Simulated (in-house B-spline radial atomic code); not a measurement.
**U⁷⁵⁺: excited configurations**

How much energy does it take to promote electrons of U⁷⁵⁺ to other shells? Each configuration is solved by itself and compared with the reference.

Method: Dirac-Hartree-Fock, average of configuration, Fermi nucleus, basis-set limit. Code: in-house B-spline radial atomic code version 1.

## (1) Starting point

| Quantity | Value |
| --- | --- |
| element | uranium (Z = 92) |
| charge | +75 |
| electrons | 17 |
| configuration | [Ne] 3s2 3p5 |
| Hamiltonian | Dirac-Coulomb |
| nucleus | Fermi, rms radius 5.857 fm |

Outer shells as boxes (Hund's rule):

[Ne] 3s2 3p5
```
[Ne] core
3s [↑↓]
3p [↑↓][↑↓][↑ ]
```

The boxes draw the filling by Hund's rule, which heavy ions in jj coupling don't follow; these runs average over all states of the configuration.

Settings, as recorded:

```ini
Z = 92
electrons = 17.0
configuration = [Ne] 3s2 3p5
hamiltonian = dirac
method = hf
spin_polarised = False
nucleus = fermi
rms_radius = 5.8571
mass_number = 238
atomic_mass = 238.050786936
speed_of_light = 137.035999084
```

This reference run was done before. Its total energy is -20999.799471 hartree, and its levels are (the highest eight at most):

```
orbital  occupation  energy (eV)  <r> (bohr)
  1s1/2           2    -123141.4     0.01365
  2s1/2           2     -28392.6     0.05600
  2p1/2           2     -27644.3     0.04539
  2p3/2           4     -23742.1     0.05528
  3s1/2           2     -11224.6      0.1386
  3p1/2     1.66667     -10933.6      0.1293
  3p3/2     3.33333     -9894.16      0.1443
```

## (2) Run with [He] 2s2 2p5 3s2 3p5 4f1

Changes to the settings of step 1:

```diff
@@ -2,3 +2,3 @@
 electrons = 17.0
-configuration = [Ne] 3s2 3p5
+configuration = [He] 2s2 2p5 3s2 3p5 4f1
 hamiltonian = dirac
```

Results of the run (chosen fields of its result record, rounded):

```text
{
  "status": "converged",
  "iterations": 14,
  "energy [hartree]": {"total": -20265.2090725, "kinetic": 26032.3986553, "nuclear": -47793.4357019, "coulomb": 1695.11162271, "exact_exchange": -199.283648682},
  "breit [hartree]": {"gaunt": 31.57242, "retardation": -2.868462, "frequency_dependence": -0.8006142},
  "qed [hartree]": {"self_energy": 33.16182, "uehling": -8.378451, "wichmann_kroll": 0.4457721},
  "total_with_corrections [hartree]": -20212.0433647,
  "orbitals [hartree, bohr; first row names the columns]": [
    ["name", "occ", "eps", "<r>"],
    ["1s1/2", 2.0, -4543.0713, 0.013647],
    ["2s1/2", 2.0, -1053.1009, 0.0558],
    ["2p1/2", 1.6667, -974.34478, 0.042318],
    ["2p3/2", 3.3333, -830.79306, 0.051904],
    ["3s1/2", 2.0, -416.15046, 0.13775],
    ["3p1/2", 1.6667, -460.01635, 0.13117],
    ["3p3/2", 3.3333, -420.03472, 0.14629],
    ["4f5/2", 0.42857, -185.47239, 0.22615],
    ["4f7/2", 0.57143, -184.13466, 0.22894]
  ],
  "sum_r [bohr^k]": {"-1": 519.642, "1": 1.59192, "2": 0.2374874},
  "energy_minus_base [hartree]": 734.590398,
  "energy_minus_base_with_corrections [hartree]": 731.904527
}
```

Wall time 0.68 s (1 thread, shared host).

energy_minus_base is the energy less that of the reference run.

## (3) Run with [Ne] 3s1 3p5 4d1

Changes to the settings of step 2:

```diff
@@ -2,3 +2,3 @@
 electrons = 17.0
-configuration = [He] 2s2 2p5 3s2 3p5 4f1
+configuration = [Ne] 3s1 3p5 4d1
 hamiltonian = dirac
```

Results of the run:

```text
{
  "status": "converged",
  "iterations": 7,
  "energy [hartree]": {"total": -20778.0041685, "kinetic": 26573.4695552, "nuclear": -48940.3436666, "coulomb": 1801.94237489, "exact_exchange": -213.072431973},
  "breit [hartree]": {"gaunt": 33.94793, "retardation": -3.157317, "frequency_dependence": -0.9426989},
  "qed [hartree]": {"self_energy": 32.92639, "uehling": -8.250063, "wichmann_kroll": 0.4397961},
  "total_with_corrections [hartree]": -20723.0077413,
  "orbitals [hartree, bohr; first row names the columns]": [
    ["name", "occ", "eps", "<r>"],
    ["1s1/2", 2.0, -4529.8503, 0.013653],
    ["2s1/2", 2.0, -1046.395, 0.056011],
    ["2p1/2", 2.0, -1019.3924, 0.045367],
    ["2p3/2", 4.0, -875.76035, 0.055244],
    ["3s1/2", 1.0, -414.73466, 0.13827],
    ["3p1/2", 1.6667, -403.50364, 0.12901],
    ["3p3/2", 3.3333, -365.07278, 0.144],
    ["4d3/2", 0.4, -192.62725, 0.25546],
    ["4d5/2", 0.6, -189.36108, 0.26089]
  ],
  "sum_r [bohr^k]": {"-1": 532.1057, "1": 1.543052, "2": 0.2395425},
  "energy_minus_base [hartree]": 221.795302,
  "energy_minus_base_with_corrections [hartree]": 220.940151
}
```

Wall time 0.46 s (1 thread, shared host).

Radial density 4πr²n(r) and radial functions P(r) = rR(r):

```
r (bohr)      4πr²n    3s1/2    3p3/2    4d5/2
 0.00107      24.40   0.6246   0.0147   0.0001
 0.00153      38.25   0.7725   0.0281   0.0002
 0.00218      57.50   0.9294   0.0532   0.0005
 0.00312      82.45   1.0783   0.1000   0.0013
 0.00444      109.4   1.1758   0.1826   0.0036
 0.00634      131.9   1.1591   0.3264   0.0097
 0.00904      140.2   0.9372   0.5593   0.0251
  0.0129      131.3   0.4188   0.9053   0.0632
  0.0184      120.9  -0.4077   1.3410   0.1513
  0.0262      133.9  -1.3348   1.7270   0.3356
  0.0374      157.7  -1.8313   1.7423   0.6742
  0.0533      133.9  -1.1774   0.9505   1.1524
  0.0761      73.62   0.7691  -0.7593   1.5227
   0.109      57.74   2.7218  -2.5162   1.1648
   0.155      46.59   2.8176  -2.7960  -0.3284
   0.221      16.23   1.3541  -1.5333  -2.0021
   0.315      4.496   0.2658  -0.3659  -1.9872
   0.449     0.5047   0.0158  -0.0287  -0.7263
   0.640   0.005886   0.0002  -0.0005  -0.0801
   0.913  2.607e-06   0.0000   0.0000  -0.0017
```

On the record's full grid the radial density has clear maxima near r = 0.0090, 0.037 bohr.

## (4) Run with [He] 2s2 2p5 3s2 3p5 5s1

Changes to the settings of step 3:

```diff
@@ -2,3 +2,3 @@
 electrons = 17.0
-configuration = [Ne] 3s1 3p5 4d1
+configuration = [He] 2s2 2p5 3s2 3p5 5s1
 hamiltonian = dirac
```

Results of the run:

```text
{
  "status": "converged",
  "iterations": 14,
  "energy [hartree]": {"total": -20214.7157828, "kinetic": 26007.6230886, "nuclear": -47689.9478977, "coulomb": 1666.73685616, "exact_exchange": -199.12782982},
  "breit [hartree]": {"gaunt": 31.66067, "retardation": -2.880267, "frequency_dependence": -0.8000777},
  "qed [hartree]": {"self_energy": 33.27117, "uehling": -8.405705, "wichmann_kroll": 0.447141},
  "total_with_corrections [hartree]": -20161.3897854,
  "orbitals [hartree, bohr; first row names the columns]": [
    ["name", "occ", "eps", "<r>"],
    ["1s1/2", 2.0, -4544.6194, 0.013647],
    ["2s1/2", 2.0, -1054.959, 0.055801],
    ["2p1/2", 1.6667, -976.01108, 0.042315],
    ["2p3/2", 3.3333, -832.47309, 0.051896],
    ["3s1/2", 2.0, -417.96416, 0.13764],
    ["3p1/2", 1.6667, -461.91437, 0.13109],
    ["3p3/2", 3.3333, -421.90757, 0.14617],
    ["5s1/2", 1.0, -134.21042, 0.42403]
  ],
  "sum_r [bohr^k]": {"-1": 518.5176, "1": 1.787416, "2": 0.3812156},
  "energy_minus_base [hartree]": 785.083688,
  "energy_minus_base_with_corrections [hartree]": 782.558107
}
```

Run time: 0.51 s. Hardware: 1 thread, shared host.

## (5) Run with [Ne] 3s2 3p4 7g1

Changes to the settings of step 4:

```diff
@@ -2,3 +2,3 @@
 electrons = 17.0
-configuration = [He] 2s2 2p5 3s2 3p5 5s1
+configuration = [Ne] 3s2 3p4 7g1
 hamiltonian = dirac
```

Results of the run:

```text
{
  "status": "converged",
  "iterations": 7,
  "energy [hartree]": {"total": -20682.8591218, "kinetic": 26550.6420758, "nuclear": -48771.3735114, "coulomb": 1753.0958039, "exact_exchange": -215.223490146},
  "breit [hartree]": {"gaunt": 33.68475, "retardation": -3.085991, "frequency_dependence": -0.903165},
  "qed [hartree]": {"self_energy": 33.41562, "uehling": -8.38721, "wichmann_kroll": 0.4465535},
  "total_with_corrections [hartree]": -20627.6555671,
  "orbitals [hartree, bohr; first row names the columns]": [
    ["name", "occ", "eps", "<r>"],
    ["1s1/2", 2.0, -4533.4844, 0.013653],
    ["2s1/2", 2.0, -1049.9919, 0.055951],
    ["2p1/2", 2.0, -1022.7291, 0.045355],
    ["2p3/2", 4.0, -879.03657, 0.055225],
    ["3s1/2", 2.0, -416.66433, 0.1382],
    ["3p1/2", 1.3333, -406.57709, 0.12886],
    ["3p3/2", 2.6667, -368.11569, 0.14374],
    ["7g7/2", 0.44444, -59.431663, 0.82582],
    ["7g9/2", 0.55556, -59.296129, 0.82822]
  ],
  "sum_r [bohr^k]": {"-1": 530.2717, "1": 2.109481, "2": 0.9361508},
  "energy_minus_base [hartree]": 316.940349,
  "energy_minus_base_with_corrections [hartree]": 316.292325
}
```

Wall time 0.41 s (1 thread, shared host).

## (6) [Ne] 3s2 3p4 5s1

Changes to the settings of step 5:

```diff
@@ -2,3 +2,3 @@
 electrons = 17.0
-configuration = [Ne] 3s2 3p4 7g1
+configuration = [Ne] 3s2 3p4 5s1
 hamiltonian = dirac
```

Results of the run:

```text
{
  "status": "converged",
  "iterations": 7,
  "energy [hartree]": {"total": -20757.4031143, "kinetic": 26651.806676, "nuclear": -48969.7667964, "coulomb": 1776.32136619, "exact_exchange": -215.764360073},
  "breit [hartree]": {"gaunt": 33.79318, "retardation": -3.102229, "frequency_dependence": -0.9014106},
  "qed [hartree]": {"self_energy": 33.52083, "uehling": -8.413554, "wichmann_kroll": 0.4478748},
  "total_with_corrections [hartree]": -20702.0252891,
  "orbitals [hartree, bohr; first row names the columns]": [
    ["name", "occ", "eps", "<r>"],
    ["1s1/2", 2.0, -4531.7322, 0.013653],
    ["2s1/2", 2.0, -1048.5355, 0.055955],
    ["2p1/2", 2.0, -1021.1863, 0.045362],
    ["2p3/2", 4.0, -877.54538, 0.055234],
    ["3s1/2", 2.0, -415.48719, 0.13822],
    ["3p1/2", 1.3333, -405.33635, 0.12891],
    ["3p3/2", 2.6667, -366.91231, 0.1438],
    ["5s1/2", 1.0, -133.90098, 0.42495]
  ],
  "sum_r [bohr^k]": {"-1": 532.4287, "1": 1.70763, "2": 0.3646701},
  "energy_minus_base [hartree]": 242.396356,
  "energy_minus_base_with_corrections [hartree]": 241.922603
}
```

It took 0.27 s on 1 thread, shared host.

## (7) All configurations in order

| net move | configuration | energy above the reference (eV) | with Breit, QED, recoil (eV) | largest <r> (bohr) |
| --- | --- | --- | --- | --- |
| 3s → 4d | [Ne] 3s1 3p5 4d1 | 6035.36 | 6012.09 | 0.261 |
| 3p → 5s | [Ne] 3s2 3p4 5s1 | 6595.94 | 6583.05 | 0.425 |
| 3p → 7g | [Ne] 3s2 3p4 7g1 | 8624.39 | 8606.75 | 0.828 |
| 2p → 4f | [He] 2s2 2p5 3s2 3p5 4f1 | 19989.2 | 19916.1 | 0.229 |
| 2p → 5s | [He] 2s2 2p5 3s2 3p5 5s1 | 21363.2 | 21294.5 | 0.424 |

Quantum defects of the promoted electron, δ = n − ζ/√(−2ε) with ζ = 76 and ε its orbital energy in hartree:

| promotion | δ |
| --- | --- |
| 3s → 4d | 0.108 |
| 3p → 5s | 0.356 |
| 3p → 7g | 0.025 |
| 2p → 4f | 0.046 |
| 2p → 5s | 0.361 |

The energies run from 6035.36 eV (3s → 4d) to 21363.2 eV (2p → 5s). 2 of them lie more than 2 % above the ionisation threshold that Koopmans' theorem gives (9894.16 eV), where such states can decay by emitting an electron. Of those tabulated, the defect is largest for 5s (0.36) and least for 7g (0.02). Two partly filled shells share a symmetry and can mix in the average, which may lower the energy, for: 2p → 4f; 2p → 5s. These are averages over configurations, without correlation, not spectroscopic levels.
